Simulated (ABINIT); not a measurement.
Si:

```
Si
1.0
    -1.62691    1.62691    1.32033
     1.62691   -1.62691    1.32033
     1.62691    1.62691   -1.32033
Si
1
Cartesian
  0.0000 0.0000 0.0000
```

This isn't the form of Si at room conditions, which is diamond.

Base run:

```yaml
Program: ABINIT 10.8.3 (patched build)
Functional: LDA
Potentials_or_basis: PseudoDojo NC SR LDA v0.4.1 standard
Cutoff: 381 eV
k_mesh: 10 × 10 × 10
Occupations: fermi-dirac, width 0.05 eV
Spin: no spin polarisation
```

Its results: band gap on the k mesh none (metal or under the smearing width); pressure -0.3 GPa.

Problem. The run is repeated on the same cell with these changes: k mesh from 10 × 10 × 10 to 14 × 14 × 14. What comes out?

Solution. Band gap on the k mesh none (metal or under the smearing width); pressure -0.7 GPa.

Not every run made on this cell is shown here.

Cost: of two timed runs behind this, the shorter needed 3.4 s of wall time and the longer 21 s, on one thread of Arm Neoverse V1 or Arm Neoverse V2. Among them: LDA single point, 3.4 s. The hosts were shared with other jobs, which can slow a run.
